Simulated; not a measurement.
**ScCrC2: a trial structure relaxed**

Where does ScCrC2 go from the start given, structure listed in a database for this formula (P6_3/mmc, No. 194)?

Computed with an electronic-structure code (DFT PBE, scalar-relativistic, plane waves, PAW, unless a step's input says otherwise).

## Step 1: Starting point

It takes space group P6_3/mmc (No. 194, hexagonal). Conventional cell: a = 3.246 Å, b = 3.246 Å, c = 9.011 Å, α = 90.00°, β = 90.00°, γ = 120.00°. Around Sc (site symmetry -3m) lie 6 C at 2.40 Å. Cr (site symmetry -6m2) has 6 C at 2.02 Å in its first shell of neighbours. Around C (site symmetry 3m) lie 1 C at 1.52 Å and 3 Cr at 2.02 Å.

As a file:

```xyz
8
Lattice="3.2464 0.0000 0.0000 -1.6232 2.8114 0.0000 0.0000 0.0000 9.0109" Properties=species:S:1:pos:R:3 pbc="T T T"
Sc    0.0000    0.0000    4.5054
Sc    0.0000    0.0000    0.0000
Cr    0.0000    1.8743    2.2527
Cr    1.6232    0.9371    6.7582
C     0.0000    1.8743    7.5174
C     1.6232    0.9371    3.0120
C     0.0000    1.8743    5.9989
C     1.6232    0.9371    1.4935
```

## Step 2: Quick check of gap, pressure and forces

input.yaml reads:

```yaml
crystal:
  lattice:
    - [3.2463818571, 0.0, 0.0]
    - [-1.6231909286, 2.8114491587, 0.0]
    - [0.0, 0.0, 9.01089591]
  atoms:
    - { symbol: Sc, position: [0.0, 0.0, 0.5] }
    - { symbol: Sc, position: [0.0, 0.0, 0.0] }
    - { symbol: Cr, position: [0.33333333, 0.66666667, 0.25], spin: 3.0 }
    - { symbol: Cr, position: [0.66666667, 0.33333333, 0.75], spin: 3.0 }
    - { symbol: C, position: [0.33333333, 0.66666667, 0.83425771] }
    - { symbol: C, position: [0.66666667, 0.33333333, 0.33425771] }
    - { symbol: C, position: [0.33333333, 0.66666667, 0.66574229] }
    - { symbol: C, position: [0.66666667, 0.33333333, 0.16574229] }
basis:
  ecutwfc: 420
kpoints:
  mp_grid: { grid: [6, 6, 2] }
hamiltonian:
  xc: pbe
scf:
  occupations: { method: gaussian, width: 0.1 }
  lower_state_search: "off"
output:
  forces: true
  stress: true
  eigenvalues: true
  populations: true
magnetization:
  spin_polarized: true
```

On the command line:

```
$ dft run input.yaml --threads 1 --pin off --max-ram 2560MiB --backend cpu --events-out ev --progress --plain --runs-dir out
```

What it wrote, cut to the lines that bear on the results:

```text
Warning: RAYON_NUM_THREADS=1 ignored (pool sized by the plan → 1); use --threads N
[...]
Pseudopotentials: kind: paw
Pseudopotential: Sc, paw, valence charge 11, recommended cutoff 420 eV (normal), Sc.paw
Pseudopotential: Cr, paw, valence charge 14, recommended cutoff 420 eV (normal), Cr.paw
Pseudopotential: C, paw, valence charge 4, recommended cutoff 420 eV (normal), C.paw
Functional definition: PBE
[...]
Crystal: 8 atoms, lattice volume = 82.243 Å³
Basis set: ecut = 420 eV, 1627 PW (Γ), exchange–correlation on 48×48×128 points (8 copies of the dense FFT grid, shifted against one another)
Bands: 44, of which v1, the nominal top of the filled ones, is band 33 counted from 1 (32 counted from 0)
Symmetry: 24 space group operations
Space group: P63/mmc (ITA 194), of the structure as read, at distance tolerance 4.3e-5 Å
[...]
WARN: the starting moments were not kept: the SCF closed with an absolute magnetisation of 1.2e-5 μB, where they sum to 6 μB in size (2 sites). That is at most 0.1 of that sum. Measured as dr2_m measures the in/out step, that magnetisation stands 5.9e-11 eV from none, at or under the [...]
  atom   3  Cr     0.00000000    -0.00000000     0.00000000
  atom   4  Cr    -0.00000000     0.00000000    -0.00000000
  atom   5  C     -0.00000000    -0.00000000     0.13173139
  atom   6  C      0.00000000     0.00000000     0.13173139
  atom   7  C     -0.00000000    -0.00000000    -0.13173139
  atom   8  C      0.00000000     0.00000000    -0.13173139
[...]
--- Stress (GPa, compression-positive) ---
        0.731911      -0.000000      -0.000000
        0.000000       0.731911       0.000000
       -0.000000       0.000000       1.905570
  P = ⅓ Tr σ = 1.1231 GPa (11.231 kbar)
--- Band table (eV; the first three rows and the last of 28) ---
[...]
--- Löwdin populations: 8 sites ---
  site symbol       q [e]    m [muB]
     0     Sc     10.2791     0.0000
     1     Sc     10.2791     0.0000
     2     Cr     13.4495    -0.0000
     3     Cr     13.4495    -0.0000
     4      C      4.5721    -0.0000
     5      C      4.5721    -0.0000
     6      C      4.5721    -0.0000
     7      C      4.5721    -0.0000
  spilling = 0.003854 (of n_electrons = 66.000000)
```

It took 17 s on 1 thread of Arm Neoverse V1, shared host; peak memory 0.4 GiB.

Per atom:

| atom | Löwdin electrons |
| --- | --- |
| Sc1 | 10.28 |
| Sc2 | 10.28 |
| Cr3 | 13.45 |
| Cr4 | 13.45 |
| C5 | 4.57 |
| C6 | 4.57 |
| C7 | 4.57 |
| C8 | 4.57 |

The Löwdin counts miss 0.25 of the 66 electrons, which the atomic orbitals do not span, so they are no charges.

From the probe: pressure 1.1 GPa, largest force 0.13 eV/Å, gap on this mesh none (metal). By this gap the next run takes a mesh of 12×12×4.

(Continued in part 2 of 2.)
